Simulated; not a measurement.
**BaFe2Se2O (Pmmn): electronic structure**

Aim: bands, density of states, charges and moments of BaFe2Se2O (Pmmn) at its relaxed cell.

Program: an electronic-structure code. Level of theory: DFT PBE, scalar-relativistic, plane waves, PAW. These are calculated values, not measurements.

### Step 1. The structure to begin with

The structure is orthorhombic, space group Pmmn (No. 59). The conventional cell has a = 4.050 Å, b = 9.628 Å, c = 6.866 Å, α = 90.00°, β = 90.00°, γ = 90.00°. Around Ba (site symmetry mm2) lie 2 O at 2.72 Å. Fe (site symmetry m) has 1 O at 1.87 Å and 3 Se at 2.47 to 2.51 Å as nearest neighbours. Around O (site symmetry mm2) lie 2 Fe at 1.87 Å. Se (site symmetry m) has 3 Fe at 2.47 to 2.51 Å as nearest neighbours.

As a file:

```cif
data_structure
_symmetry_space_group_name_H-M 'P 1'
_symmetry_Int_Tables_number 1
_cell_length_a 4.0497
_cell_length_b 9.6282
_cell_length_c 6.8661
_cell_angle_alpha 90.000
_cell_angle_beta 90.000
_cell_angle_gamma 90.000
_cell_volume 267.72
loop_
_atom_site_label
_atom_site_type_symbol
_atom_site_fract_x
_atom_site_fract_y
_atom_site_fract_z
_atom_site_occupancy
Ba1 Ba 0.00000 0.50000 0.47170 1
Ba2 Ba 0.50000 0.00000 0.52830 1
Fe1 Fe 0.50000 0.31820 0.11111 1
Fe2 Fe 0.00000 0.18180 0.88889 1
Fe3 Fe 0.50000 0.68180 0.11111 1
Fe4 Fe 0.00000 0.81820 0.88889 1
O1 O 0.50000 0.50000 0.20755 1
O2 O 0.00000 0.00000 0.79245 1
Se1 Se 0.00000 0.19832 0.24733 1
Se2 Se 0.50000 0.30168 0.75267 1
Se3 Se 0.00000 0.80168 0.24733 1
Se4 Se 0.50000 0.69832 0.75267 1
```

The moments start at Fe 3.17, -3.17 μB.

### Step 2. The electronic structure

File input.yaml:

```yaml
crystal:
  lattice:
    - [4.0496688149, 0.0, 0.0]
    - [0.0, 9.6282432604, -2.48157e-05]
    - [0.0, -1.75466e-05, 6.8660690507]
  atoms:
    - { symbol: Ba, position: [0.0, 0.5000009344, 0.4716980755] }
    - { symbol: Ba, position: [0.5, -9.344e-07, 0.5283019245] }
    - { symbol: Fe, position: [0.5, 0.3181971395, 0.1111132227], spin: 3.17 }
    - { symbol: Fe, position: [0.0, 0.1818028605, 0.8888867773], spin: 3.17 }
    - { symbol: Fe, position: [0.5, 0.6818010666, 0.1111123472], spin: -3.17 }
    - { symbol: Fe, position: [0.0, 0.8181989334, 0.8888876528], spin: -3.17 }
    - { symbol: O, position: [0.5, 0.4999993112, 0.2075457847] }
    - { symbol: O, position: [0.0, 6.888e-07, 0.7924542153] }
    - { symbol: Se, position: [0.0, 0.1983201506, 0.2473280517] }
    - { symbol: Se, position: [0.5, 0.3016798494, 0.7526719483] }
    - { symbol: Se, position: [0.0, 0.8016773598, 0.2473261041] }
    - { symbol: Se, position: [0.5, 0.6983226402, 0.7526738959] }
basis:
  ecutwfc: 420
  ecutrho_ratio: 4
kpoints:
  mp_grid: { grid: [6, 4, 4] }
  band_path:
    path:
      - [[0.0, 0.0, 0.0], [0.5, 0.0, 0.0], [0.5, 0.5, -1.83e-06], [0.0, 0.5, -1.83e-06], [0.0, 0.0, 0.0], [0.0, 0.0, 0.5], [0.5, 0.0, 0.5], [0.5, 0.5, 0.49999817], [0.0, 0.5, 0.49999817], [0.0, 0.0, 0.5]]
      - [[0.5, 0.0, 0.0], [0.5, 0.0, 0.5]]
      - [[0.0, 0.5, -1.83e-06], [0.0, 0.5, 0.49999817]]
      - [[0.5, 0.5, -1.83e-06], [0.5, 0.5, 0.49999817]]
    npoints: 10
hamiltonian:
  xc: pbe
scf:
  occupations: { method: gaussian, width: 0.05 }
  lower_state_search: "off"
  n_extra_bands: 51
output:
  forces: true
  stress: true
  eigenvalues: true
  populations: true
  dos: { projected: true, de: 0.02, nscf_kmesh: { grid: [9, 6, 6] } }
  bader: false
magnetization:
  spin_polarized: true
checkpoint:
  read: start.run
  write: ck
  compress: false
  write_wavefunctions: false
  write_every: 100000
```

start.run is the folder with the converged state of an earlier run on this cell.

Command:

```sh
$ dft run input.yaml --threads 4 --pin off --max-ram 10240MiB --backend cpu --events-out ev --progress --plain --runs-dir out
```

Before running it: what results should come out? Wanted: pressure; gap; states at the Fermi level; spin moments in spheres.

As calculated:

| quantity | value |
| --- | --- |
| pressure | -0.01 GPa |
| gap | none (metal) |
| states at the Fermi level | about 5.1 (mean within 0.5 eV; 7.4 at the level itself) per eV per cell |
| spin moments in spheres | Fe 2.88, -2.88; Se 0.14, -0.14 μB |

**Reading.** Only this one magnetic order is considered here. It comes out metallic; the largest share of the states at the Fermi level is Fe 3d (88 % of the projected weight). Measured lattice constant a of BaFe2Se2O: 9.8518 Å (300 K; “Structure and physical properties of new layered iron oxychalcogenide BaFe2OSe2”, 2012, arxiv:1206.5788). This calculation gives 4.050 Å (-58.9 %). So large a difference can come from the functional (as between layers that it hardly binds), but also from another choice of axes, another phase or a misread value. 2 values of this kind are on record (4.14028 to 9.8518 Å); this one was drawn at random, those with a stated uncertainty first. The calculation is for 0 K without zero-point motion. Against the measured lattice constant c of BaFe2Se2O, 6.73381 Å (300 K; powder; “BaFe2Se2O as an Iron-Based Mott Insulator with Antiferromagnetic Order”, 2012, arxiv:1206.6154), the calculated 6.866 Å is off by +2.0 %. 2 values of this kind are on record (6.7188 to 6.73381 Å); this one was drawn at random, those with a stated uncertainty first.

**Sources of the measured values.**

BaFe₂OSe₂ (also written BaFe₂Se₂O): measured structure, magnetism and lattice heat capacity

Q: Which phase is meant, and what are its cell dimensions?
A: It is the orthorhombic phase, space group Pmmn, studied at room temperature. Single-crystal X-ray diffraction on a self-flux-grown crystal gives a = 9.8518(7), b = 4.1332(3) and c = 6.7188(4) Å, with a volume of 273.59(3) Å³ for two formula units [1]. Rietveld refinement of powder from crushed flux-grown crystals gives a = 4.14028(5), b = 9.86716(14) and c = 6.73381(8) Å [2]. The two cells differ only by an exchange of a and b, which leaves the symbol Pmmn unchanged. With the axes matched, the powder cell is longer by about 0.2% along each, well beyond the quoted errors. Thermal expansion and zero-point motion should make either volume larger than that of a static calculation, by roughly 1%.

Q: How is iron coordinated?
A: Each iron atom sits in a distorted tetrahedron of three selenium atoms and one oxygen atom [1]. The single crystal gives one Fe–Se bond of 2.4706(6) Å, two of 2.5540(4) Å, and Fe–O = 1.8769(19) Å [1]; the powder gives 2.4863(23), 2.5604(15) and 1.832(4) Å [2]. Ba–O is 2.649(2) Å in the crystal [1] and 2.706(6) Å in the powder [2]. The largest Se–Fe–O angle is 130.38(10)° [1] or 128.57(29)° [2]. The disagreement is greatest for distances to oxygen, which scatters X-rays weakly beside barium and selenium. Overlap of reflections makes such an atom harder to place from powder data, so the single-crystal values are preferable there. The Fe–O–Fe angle is 119.1(2)° [1], and the iron atoms form a honeycomb-like network with Fe–Fe distances of 3.1382(13) and 3.2260(12) Å [2].

Q: Is it magnetically ordered?
A: Both studies place an antiferromagnetic transition at 240 K, from a peak in d(χT)/dT supported by specific heat [1][2]. Mössbauer spectra show no long-range order at 294 K, though short-range magnetic interactions may already be present at room temperature [1]. The structures above therefore belong to the state without long-range order, whereas a ground-state calculation should include antiferromagnetism.

Q: What does Mössbauer spectroscopy show at the iron site?
A: At 294 K the main doublet, with 92% of the fitted area, has an isomer shift of 0.690(1) mm/s relative to α-Fe [1]. Its quadrupole term is 1.594(2) mm/s, which the source takes as a sign of strong tetrahedral distortion [1]. The source calls this a "quadrupole shift", a term sometimes used for half the line separation, so the convention matters when comparing electric field gradients.

Q: What is the Debye temperature?
A: The T³ term of the low-temperature specific heat gives 239.1(2) K [1] and 224.5 K [2], both for flux-grown crystals. The second study finds no electronic term, consistent with an insulating ground state [2]. Both analyses assign the whole T³ term to the lattice; any antiferromagnetic spin-wave contribution to it would make these values too low.

Sources

[1] "Structure and physical properties of new layered iron oxychalcogenide BaFe2OSe2" (2012, arXiv:1206.5788)
[2] "BaFe2Se2O as an Iron-Based Mott Insulator with Antiferromagnetic Order" (2012, arXiv:1206.6154)

From “Structure and physical properties of new layered iron oxychalcogenide BaFe2OSe2”, 2012, arxiv:1206.5788, for a bulk crystal of BaFe2Se2O at 300 K: lattice constant a 9.8518 ± 0.0007 Å.

From “BaFe2Se2O as an Iron-Based Mott Insulator with Antiferromagnetic Order”, 2012, arxiv:1206.6154, for a powder of BaFe2Se2O at 300 K: lattice constant c 6.73381 ± 0.00008 Å.

Time and hardware: the run behind this (12 atoms in its input, 3 SCF iterations) took 3.4 min of wall time on 4 threads of Arm Neoverse V2, with a peak memory of 4.6 GiB. The host was shared, and the program was a development build.
